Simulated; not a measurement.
**Ti: biaxial against axial strain**

This session takes Ti and sets out to map the energy over biaxial and axial strain.

Computed with an electronic-structure code (DFT PBEsol, scalar-relativistic, plane waves, PAW, unless a step's input says otherwise).

2 further runs of the same task are left out: 1 for a known fault of the program, 1 set aside as unsound or not needed.

**1. Starting point**

Symmetry: P6_3/mmc, No. 194, hexagonal system. Conventional cell: a = 2.950 Å, b = 2.950 Å, c = 4.686 Å, α = 90.00°, β = 90.00°, γ = 120.00°. Ti (site symmetry -6m2) is surrounded by 12 Ti at 2.90 to 2.95 Å.

Structure file:

```cif
data_structure
_symmetry_space_group_name_H-M 'P 1'
_symmetry_Int_Tables_number 1
_cell_length_a 2.9500
_cell_length_b 2.9500
_cell_length_c 4.6860
_cell_angle_alpha 90.000
_cell_angle_beta 90.000
_cell_angle_gamma 120.000
_cell_volume 35.32
loop_
_atom_site_label
_atom_site_type_symbol
_atom_site_fract_x
_atom_site_fract_y
_atom_site_fract_z
_atom_site_occupancy
Ti1 Ti 0.33333 0.66667 0.25000 1
Ti2 Ti 0.66667 0.33333 0.75000 1
```

No relaxation comes first: the listed cell is the starting point.

**2. Zero of energy**

Reference values: F = -4947.7686 eV; pressure -5.87 GPa; largest force 0.000 eV/Å; gap on the mesh none (metal). It was computed beforehand with the settings of the runs below.

**3. Next: biaxial against axial strain**

The cell is strained by p along both x and y and by q along z, with fractional coordinates fixed.

**4. p = -0.030, q = -0.030**

input.yaml reads:

```yaml
crystal:
  lattice:
    - [2.8614979246, 0.0, 0.0]
    - [-1.4307489623, 2.4781298956, 0.0]
    - [0.0, 0.0, 4.54542]
  atoms:
    - { symbol: Ti, position: [0.3333333333, 0.6666666667, 0.25] }
    - { symbol: Ti, position: [0.6666666667, 0.3333333333, 0.75] }
basis:
  ecutwfc: 420
kpoints:
  mp_grid: { grid: [18, 18, 10] }
hamiltonian:
  xc: pbesol
scf:
  occupations: { method: gaussian, width: 0.15 }
output:
  forces: true
  stress: true
  eigenvalues: true
```

The run is started by

```bash
$ dft run input.yaml --threads 1 --pin off --max-ram 1228MiB --backend cpu --events-out ev --progress --plain --runs-dir out
```

Log, cut to the lines that bear on the results:

```text
Warning: RAYON_NUM_THREADS=1 ignored (pool sized by the plan → 1); use --threads N
[...]
Pseudopotentials: kind: paw
Pseudopotential: Ti, paw, valence charge 12, recommended cutoff 420 eV (normal), Ti.paw
Functional definition: PBEsol
[...]
Crystal: 2 atoms, lattice volume = 32.232 Å³
Basis set: ecut = 420 eV, 615 PW (Γ), exchange–correlation on 40×40×64 points (8 copies of the dense FFT grid, shifted against one another)
Bands: 16, of which v1, the nominal top of the filled ones, is band 12 counted from 1 (11 counted from 0)
Symmetry: 24 space group operations
Space group: P63/mmc (ITA 194), of the structure as read, at distance tolerance 3.2e-5 Å
k-points: 222 of 3240
[...]
SCF iter   1: F=—  HF=-4947.792751 eV  |F-HF|=—  |Δ(HF+E_count)|=         —  Δρ=8.43e-3  dr2=1.73e-2  ethr=1.77e-3  ⟨swp⟩=3.3  Hψ=13794  notcnv=0
[...]
SCF iter   6: F=-4947.786588 eV  HF=-4947.786588 eV  |F-HF|=1.71e-10  |Δ(HF+E_count)|=   8.75e-9  Δρ=1.10e-6  dr2=2.47e-10  ethr=8.17e-11  ⟨swp⟩=1.6  Hψ=10933  notcnv=0
[...]
SCF converged after 6 iterations
Free energy (F): -4947.786588 eV
[...]
E sigma→0 (E₀):  -4947.775589 eV
Entropy (-TS):   -0.021998 eV (-10.999 meV/atom)
Fermi energy:    14.467169 eV
[...]
--- Forces (eV/Å), atoms counted from 1 ---
  atom   1  Ti     0.00000000    -0.00000000     0.00000000
  atom   2  Ti     0.00000000     0.00000000     0.00000000
[...]
--- Stress (GPa, compression-positive) ---
        4.851741       0.000000       0.000000
        0.000000       4.851741       0.000000
        0.000000       0.000000       4.518256
  P = ⅓ Tr σ = 4.7406 GPa (47.406 kbar)
--- Band table (eV; the first three rows and the last of 222) ---
  k-point 0: bands = ["-41.9872", "-41.7987", "-18.7921", "-17.9736", "-17.9736", "-17.8787", "-17.8471", "-17.8471", "8.1235", "11.5903", "15.2872", "15.2872", "15.4045", "15.4338", "15.8432", "15.8432"]
[...]
```

Run time: 2.2 s. Hardware: 1 thread of an x86-64 CPU, shared host; peak memory 0.43 GiB.

**5. At p = -0.030, q = 0.000**

Changes to input.yaml since step 4:

```diff
@@ -4,3 +4,3 @@
     - [-1.4307489623, 2.4781298956, 0.0]
-    - [0.0, 0.0, 4.54542]
+    - [0.0, 0.0, 4.686]
   atoms:
```

The run is started by

```bash
$ dft run input.yaml --threads 1 --pin off --max-ram 1228MiB --backend cpu --events-out ev --progress --plain --runs-dir out
```

Log, cut to the lines that bear on the results:

```text
[...]
SCF converged after 6 iterations
Free energy (F): -4947.794335 eV
[...]
E sigma→0 (E₀):  -4947.782732 eV
Entropy (-TS):   -0.023205 eV (-11.603 meV/atom)
Fermi energy:    13.951422 eV
[...]
--- Forces (eV/Å), atoms counted from 1 ---
  atom   1  Ti     0.00000000    -0.00000000     0.00000000
  atom   2  Ti     0.00000000     0.00000000     0.00000000
[...]
--- Stress (GPa, compression-positive) ---
        2.074431       0.000000       0.000000
        0.000000       2.074431       0.000000
        0.000000       0.000000      -1.824670
  P = ⅓ Tr σ = 0.7747 GPa (7.747 kbar)
--- Band table (eV; the first three rows and the last of 222) ---
  k-point 0: bands = ["-42.5307", "-42.3817", "-19.2674", "-18.5214", "-18.5214", "-18.4879", "-18.4230", "-18.4230", "7.6775", "11.1461", "14.5495", "14.6769", "14.8069", "14.8069", "15.2841", "15.2841"]
[...]
```

It took 2.8 s on 1 thread of an x86-64 CPU, shared host; peak memory 0.45 GiB.

**6. Changing settings: hubbard.sites [{species: Ti, l: d, u_eff: 2.0}], hubbard.double_counting amf**

Changes to input.yaml since step 5:

```diff
@@ -14,2 +14,3 @@
   xc: pbesol
+  hubbard: { sites: [{ species: Ti, l: d, u_eff: 2.0 }], double_counting: amf }
 scf:
@@ -18,3 +19,3 @@
   forces: true
+  eigenvalues: true
   stress: true
-  eigenvalues: true
```

The run is started by

```bash
$ dft run input.yaml --threads 1 --pin off --max-ram 1228MiB --backend cpu --events-out ev --progress --plain --runs-dir out
```

Log, cut to the lines that bear on the results:

```text
Warning: RAYON_NUM_THREADS=1 ignored (pool sized by the plan → 1); use --threads N
Ti: projections on atomic orbitals take those of the free atom [Ne] 3s2 3p6 3d2 4s2, of charge +0.00 (hamiltonian.pseudopotentials.projection_atoms); the dataset's partial waves leave at most 4.1e-7 of an orbital's norm unspanned inside its sphere
[...]
Pseudopotentials: kind: paw
Pseudopotential: Ti, paw, valence charge 12, recommended cutoff 420 eV (normal), Ti.paw
Functional definition: PBEsol
[...]
Crystal: 2 atoms, lattice volume = 33.229 Å³
Basis set: ecut = 420 eV, 663 PW (Γ), exchange–correlation on 40×40×64 points (8 copies of the dense FFT grid, shifted against one another)
Bands: 16, of which v1, the nominal top of the filled ones, is band 12 counted from 1 (11 counted from 0)
Symmetry: 24 space group operations
Space group: P63/mmc (ITA 194), of the structure as read, at distance tolerance 3.2e-5 Å
k-points: 222 of 3240
[...]
SCF converged after 7 iterations
Free energy (F): -4947.814989 eV
[...]
E sigma→0 (E₀):  -4947.803859 eV
Entropy (-TS):   -0.022258 eV (-11.129 meV/atom)
Fermi energy:    13.937009 eV
[...]
DFT+U double counting: amf (around mean field; hamiltonian.hubbard.double_counting)
--- Forces (eV/Å), atoms counted from 1 ---
  atom   1  Ti     0.00000000    -0.00000000     0.00000000
  atom   2  Ti    -0.00000000     0.00000000     0.00000000
[...]
--- Stress (GPa, compression-positive) ---
        2.063036      -0.000000       0.000000
        0.000000       2.063036       0.000000
        0.000000       0.000000      -1.625038
  P = ⅓ Tr σ = 0.8337 GPa (8.337 kbar)
--- Band table (eV; the first three rows and the last of 222) ---
  k-point 0: bands = ["-42.5300", "-42.3830", "-19.2669", "-18.5207", "-18.5207", "-18.4873", "-18.4223", "-18.4223", "7.6774", "11.0765", "14.5485", "14.5912", "14.7666", "14.7666", "15.2437", "15.2437"]
[...]
Occupation matrices written to <dir>
```

Run time: 4.4 s. Hardware: 1 thread of an x86-64 CPU, shared host; peak memory 0.51 GiB.

| run | ending | energy change | pressure (GPa) | gap (eV) | force (eV/Å) | cycles | time |
| --- | --- | --- | --- | --- | --- | --- | --- |
| step 5 | converged | 0 | 0.8 | 0.00 | 0.00 | 6 | 2.8 s |
| variant | converged | -10.3 meV/atom (U changed: no physical gain or loss) | 0.8 | 0.00 | 0.00 | 7 | 4.4 s |

Changing the Hubbard U moves the energy by -10.3 meV/atom. The U term adds an energy of its own, so the shift says nothing about which run is better. Cost: 7 SCF cycles against 6, 4.4 s against 2.8 s.

**7. Point p = -0.030, q = 0.030**

Changes to input.yaml since step 5:

```diff
@@ -4,3 +4,3 @@
     - [-1.4307489623, 2.4781298956, 0.0]
-    - [0.0, 0.0, 4.686]
+    - [0.0, 0.0, 4.82658]
   atoms:
```

The run is started by

```bash
$ dft run input.yaml --threads 1 --pin off --max-ram 1228MiB --backend cpu --events-out ev --progress --plain --runs-dir out
```

Log, cut to the lines that bear on the results:

```text
Warning: RAYON_NUM_THREADS=1 ignored (pool sized by the plan → 1); use --threads N
[...]
Pseudopotentials: kind: paw
Pseudopotential: Ti, paw, valence charge 12, recommended cutoff 420 eV (normal), Ti.paw
Functional definition: PBEsol
[...]
Crystal: 2 atoms, lattice volume = 34.226 Å³
Basis set: ecut = 420 eV, 677 PW (Γ), exchange–correlation on 40×40×72 points (8 copies of the dense FFT grid, shifted against one another)
Bands: 16, of which v1, the nominal top of the filled ones, is band 12 counted from 1 (11 counted from 0)
Symmetry: 24 space group operations
Space group: P63/mmc (ITA 194), of the structure as read, at distance tolerance 3.2e-5 Å
k-points: 222 of 3240
[...]
SCF iter   1: F=—  HF=-4947.770572 eV  |F-HF|=—  |Δ(HF+E_count)|=         —  Δρ=7.26e-3  dr2=1.32e-2  ethr=1.77e-3  ⟨swp⟩=3.4  Hψ=13662  notcnv=0
[...]
SCF iter   6: F=-4947.766151 eV  HF=-4947.766151 eV  |F-HF|=1.36e-10  |Δ(HF+E_count)|=   1.08e-8  Δρ=9.64e-7  dr2=1.99e-10  ethr=1.30e-10  ⟨swp⟩=1.2  Hψ=10901  notcnv=0
[...]
SCF converged after 6 iterations
Free energy (F): -4947.766151 eV
[...]
E sigma→0 (E₀):  -4947.754059 eV
Entropy (-TS):   -0.024183 eV (-12.091 meV/atom)
Fermi energy:    13.462366 eV
[...]
--- Forces (eV/Å), atoms counted from 1 ---
  atom   1  Ti     0.00000000    -0.00000000    -0.00000000
  atom   2  Ti     0.00000000     0.00000000     0.00000000
[...]
--- Stress (GPa, compression-positive) ---
       -0.377999       0.000000       0.000000
        0.000000      -0.377999      -0.000000
        0.000000      -0.000000      -7.099617
  P = ⅓ Tr σ = -2.6185 GPa (-26.185 kbar)
--- Band table (eV; the first three rows and the last of 222) ---
  k-point 0: bands = ["-43.0491", "-42.9316", "-19.7255", "-19.0631", "-19.0432", "-19.0432", "-18.9668", "-18.9668", "7.2639", "10.7065", "13.7441", "13.9968", "14.3446", "14.3446", "14.7532", "14.7532"]
[...]
```

Wall time 2.3 s (1 thread of an x86-64 CPU, shared host); peak memory 0.45 GiB.

**8. Point p = 0.000, q = -0.030**

Changes to input.yaml since step 7:

```diff
@@ -2,5 +2,5 @@
   lattice:
-    - [2.8614979246, 0.0, 0.0]
-    - [-1.4307489623, 2.4781298956, 0.0]
-    - [0.0, 0.0, 4.82658]
+    - [2.9499978604, 0.0, 0.0]
+    - [-1.4749989302, 2.5547730882, 0.0]
+    - [0.0, 0.0, 4.54542]
   atoms:
```

The run is started by

```bash
$ dft run input.yaml --threads 1 --pin off --max-ram 1228MiB --backend cpu --events-out ev --progress --plain --runs-dir out
```

Log, cut to the lines that bear on the results:

```text
[...]
SCF converged after 6 iterations
Free energy (F): -4947.792098 eV
[...]
E sigma→0 (E₀):  -4947.780470 eV
Entropy (-TS):   -0.023256 eV (-11.628 meV/atom)
Fermi energy:    13.481199 eV
[...]
--- Forces (eV/Å), atoms counted from 1 ---
  atom   1  Ti     0.00000000    -0.00000000     0.00000000
  atom   2  Ti     0.00000000     0.00000000     0.00000000
[...]
--- Stress (GPa, compression-positive) ---
       -3.588811      -0.000000       0.000000
       -0.000000      -3.588811       0.000000
        0.000000       0.000000      -0.729134
  P = ⅓ Tr σ = -2.6356 GPa (-26.356 kbar)
--- Band table (eV; the first three rows and the last of 222) ---
  k-point 0: bands = ["-43.0935", "-42.9291", "-19.8429", "-19.1609", "-19.1609", "-19.0462", "-19.0374", "-19.0374", "7.2541", "10.7628", "14.2224", "14.2224", "14.5470", "14.5574", "14.7846", "14.7846"]
[...]
```

Wall time 2.3 s (1 thread of an x86-64 CPU, shared host); peak memory 0.44 GiB.

**9. Changing settings: dispersion d4, preconditioner kerker**

Changes to input.yaml since step 8:

```diff
@@ -14,7 +14,9 @@
   xc: pbesol
+  dispersion: d4
 scf:
   occupations: { method: gaussian, width: 0.15 }
+  mixing: { preconditioner: kerker }
 output:
   forces: true
+  eigenvalues: true
   stress: true
-  eigenvalues: true
```

The run is started by

```bash
$ dft run input.yaml --threads 1 --pin off --max-ram 1228MiB --backend cpu --events-out ev --progress --plain --runs-dir out
```

Log, cut to the lines that bear on the results:

```text
Warning: RAYON_NUM_THREADS=1 ignored (pool sized by the plan → 1); use --threads N
[...]
Pseudopotentials: kind: paw
Pseudopotential: Ti, paw, valence charge 12, recommended cutoff 420 eV (normal), Ti.paw
Functional definition: PBEsol
[...]
Crystal: 2 atoms, lattice volume = 34.257 Å³
Basis set: ecut = 420 eV, 651 PW (Γ), exchange–correlation on 40×40×64 points (8 copies of the dense FFT grid, shifted against one another)
Bands: 16, of which v1, the nominal top of the filled ones, is band 12 counted from 1 (11 counted from 0)
Symmetry: 24 space group operations
Space group: P63/mmc (ITA 194), of the structure as read, at distance tolerance 3.2e-5 Å
k-points: 222 of 3240
[...]
SCF iter   1: F=—  HF=-4948.037680 eV  |F-HF|=—  |Δ(HF+E_count)|=         —  Δρ=8.83e-3  dr2=2.07e-2  ethr=1.77e-3  ⟨swp⟩=3.3  Hψ=13652  notcnv=0
[...]
SCF iter   6: F=-4948.030368 eV  HF=-4948.030368 eV  |F-HF|=1.65e-8  |Δ(HF+E_count)|=   1.10e-7  Δρ=9.14e-6  dr2=2.63e-8  ethr=4.17e-10  ⟨swp⟩=4.5  Hψ=12123  notcnv=0
[...]
SCF converged after 6 iterations
Free energy (F): -4948.030368 eV
[...]
E sigma→0 (E₀):  -4948.018740 eV
Entropy (-TS):   -0.023255 eV (-11.628 meV/atom)
Fermi energy:    13.481277 eV
[...]
--- Forces (eV/Å), atoms counted from 1 ---
  atom   1  Ti    -0.00000000    -0.00000000     0.00000000
  atom   2  Ti    -0.00000000     0.00000000     0.00000000
[...]
--- Stress (GPa, compression-positive) ---
       -4.662396      -0.000000       0.000000
       -0.000000      -4.662396       0.000000
        0.000000       0.000000      -1.798649
  P = ⅓ Tr σ = -3.7078 GPa (-37.078 kbar)
--- Band table (eV; the first three rows and the last of 222) ---
  k-point 0: bands = ["-43.0933", "-42.9289", "-19.8428", "-19.1607", "-19.1607", "-19.0460", "-19.0373", "-19.0373", "7.2542", "10.7628", "14.2225", "14.2225", "14.5470", "14.5575", "14.7847", "14.7847"]
[...]
```

Run time: 2.3 s. Hardware: 1 thread of an x86-64 CPU, shared host; peak memory 0.43 GiB.

| run | ending | energy change | pressure (GPa) | gap (eV) | force (eV/Å) | cycles | time |
| --- | --- | --- | --- | --- | --- | --- | --- |
| step 8 | converged | 0 | -2.6 | 0.00 | 0.00 | 6 | 2.3 s |
| variant | converged | -119.1 meV/atom (offset of the dispersion model) | -3.7 | 0.00 | 0.00 | 6 | 2.3 s |

Changing the dispersion term and mixing moves the energy by -119.1 meV/atom, and the pressure goes from -2.6 to -3.7 GPa. The dispersion term adds attraction between atoms and pulls the pressure down.

**10. At p = 0.000, q = 0.030**

Changes to input.yaml since step 8:

```diff
@@ -4,3 +4,3 @@
     - [-1.4749989302, 2.5547730882, 0.0]
-    - [0.0, 0.0, 4.54542]
+    - [0.0, 0.0, 4.82658]
   atoms:
@@ -20 +20,5 @@
   eigenvalues: true
+  write_density: true
+  write_potential: true
+  elf: true
+  volumetric_format: npy
```

The run is started by

```bash
$ dft run input.yaml --threads 1 --pin off --max-ram 1228MiB --backend cpu --events-out ev --progress --plain --runs-dir out
```

Log, cut to the lines that bear on the results:

```text
Warning: RAYON_NUM_THREADS=1 ignored (pool sized by the plan → 1); use --threads N
[...]
Pseudopotentials: kind: paw
Pseudopotential: Ti, paw, valence charge 12, recommended cutoff 420 eV (normal), Ti.paw
Functional definition: PBEsol
[...]
Crystal: 2 atoms, lattice volume = 36.376 Å³
Basis set: ecut = 420 eV, 701 PW (Γ), exchange–correlation on 40×40×72 points (8 copies of the dense FFT grid, shifted against one another)
Bands: 16, of which v1, the nominal top of the filled ones, is band 12 counted from 1 (11 counted from 0)
Symmetry: 24 space group operations
Space group: P63/mmc (ITA 194), of the structure as read, at distance tolerance 3.3e-5 Å
k-points: 222 of 3240
[...]
SCF iter   1: F=—  HF=-4947.717159 eV  |F-HF|=—  |Δ(HF+E_count)|=         —  Δρ=7.88e-3  dr2=1.73e-2  ethr=1.77e-3  ⟨swp⟩=3.4  Hψ=13592  notcnv=0
[...]
SCF iter   6: F=-4947.711536 eV  HF=-4947.711536 eV  |F-HF|=1.09e-9  |Δ(HF+E_count)|=   1.70e-8  Δρ=2.11e-6  dr2=1.35e-9  ethr=2.35e-10  ⟨swp⟩=3.9  Hψ=17655  notcnv=0
[...]
SCF converged after 6 iterations
Free energy (F): -4947.711536 eV
[...]
E sigma→0 (E₀):  -4947.698904 eV
Entropy (-TS):   -0.025264 eV (-12.632 meV/atom)
Fermi energy:    12.532048 eV
[...]
--- Forces (eV/Å), atoms counted from 1 ---
  atom   1  Ti    -0.00000000    -0.00000000     0.00000000
  atom   2  Ti     0.00000000     0.00000000     0.00000000
[...]
--- Stress (GPa, compression-positive) ---
       -7.452782       0.000000       0.000000
        0.000000      -7.452782       0.000000
        0.000000       0.000000     -10.865739
  P = ⅓ Tr σ = -8.5904 GPa (-85.904 kbar)
--- Band table (eV; the first three rows and the last of 222) ---
  k-point 0: bands = ["-44.1120", "-44.0091", "-20.7480", "-20.1823", "-20.1823", "-20.1678", "-20.1071", "-20.1071", "6.4566", "9.9285", "12.9253", "13.2128", "13.3295", "13.3295", "13.7474", "13.7474"]
[...]
```

Wall time 3.3 s (1 thread of an x86-64 CPU, shared host); peak memory 0.41 GiB.

Density in a lattice plane of the grid's cell (edges 2.95 and 4.83 Å, at 0.333 of the third edge), which holds Ti.

Ten even steps from '0' (0.17 e/Å³) to '9' (9.94 e/Å³):
```
00000000000000
00000000111100
00000002455310
00000014798630
00000025899741
00000014788630
00000002455310
00000000111000
00000000000000
00000000000000
00000000000000
00000000000000
00000000000000
00000000000000
00000000000000
00000000000000
00000000000000
00000000000000
00000000000000
00000000000000
```
Columns run along the first of these edges and rows up along the second, over one cell in 14 and 20 even steps from the bottom left corner. Atoms in the plane (fractional): Ti at (0.67, 0.75).

ELF in the same plane.

Ten even steps from '0' (0.05) to '9' (0.71):
```
35664211222111
14553113677521
12441147888862
11321268523785
11321378300586
11331268523785
12441137888862
14653113677520
35664211222111
44554333232233
32222345666654
10001236899853
11111125899742
12332125899731
13432124899731
12332125899731
11111125899742
11111236899753
32222345666654
45554432222233
```
Columns run along the first of these edges and rows up along the second, over one cell in 14 and 20 even steps from the bottom left corner. Atoms in the plane (fractional): Ti at (0.67, 0.75).

Both are smooth fields of the valence electrons: close to the nuclei they are not physical.

Maxima of ELF outside the ion cores: 0.75 between the atoms, 2.1 Å from Ti.

**11. Point p = 0.030, q = -0.030**

Changes to input.yaml since step 10:

```diff
@@ -2,5 +2,5 @@
   lattice:
-    - [2.9499978604, 0.0, 0.0]
-    - [-1.4749989302, 2.5547730882, 0.0]
-    - [0.0, 0.0, 4.82658]
+    - [3.0384977962, 0.0, 0.0]
+    - [-1.5192488981, 2.6314162809, 0.0]
+    - [0.0, 0.0, 4.54542]
   atoms:
@@ -20,5 +20 @@
   eigenvalues: true
-  write_density: true
-  write_potential: true
-  elf: true
-  volumetric_format: npy
```

The run is started by

```bash
$ dft run input.yaml --threads 1 --pin off --max-ram 1228MiB --backend cpu --events-out ev --progress --plain --runs-dir out
```

Log, cut to the lines that bear on the results:

```text
[...]
SCF converged after 6 iterations
Free energy (F): -4947.700983 eV
[...]
E sigma→0 (E₀):  -4947.688335 eV
Entropy (-TS):   -0.025295 eV (-12.648 meV/atom)
Fermi energy:    12.567217 eV
[...]
--- Forces (eV/Å), atoms counted from 1 ---
  atom   1  Ti     0.00000000    -0.00000000     0.00000000
  atom   2  Ti    -0.00000000     0.00000000     0.00000000
[...]
--- Stress (GPa, compression-positive) ---
      -10.066694       0.000000       0.000000
       -0.000000     -10.066694       0.000000
        0.000000       0.000000      -4.870807
  P = ⅓ Tr σ = -8.3347 GPa (-83.347 kbar)
--- Band table (eV; the first three rows and the last of 222) ---
  k-point 0: bands = ["-44.1201", "-43.9769", "-20.8172", "-20.2478", "-20.2478", "-20.1281", "-20.1281", "-20.1225", "6.4760", "10.0130", "13.2389", "13.2389", "13.7486", "13.7528", "13.8029", "13.8029"]
[...]
```

Wall time 2.4 s (1 thread of an x86-64 CPU, shared host); peak memory 0.46 GiB.

(Continued in part 2 of 2.)

Hardware for the timed runs behind this: one thread of AMD EPYC 9R45 (Zen 5), where recorded. Some machines were shared with other jobs. The program was a development build.
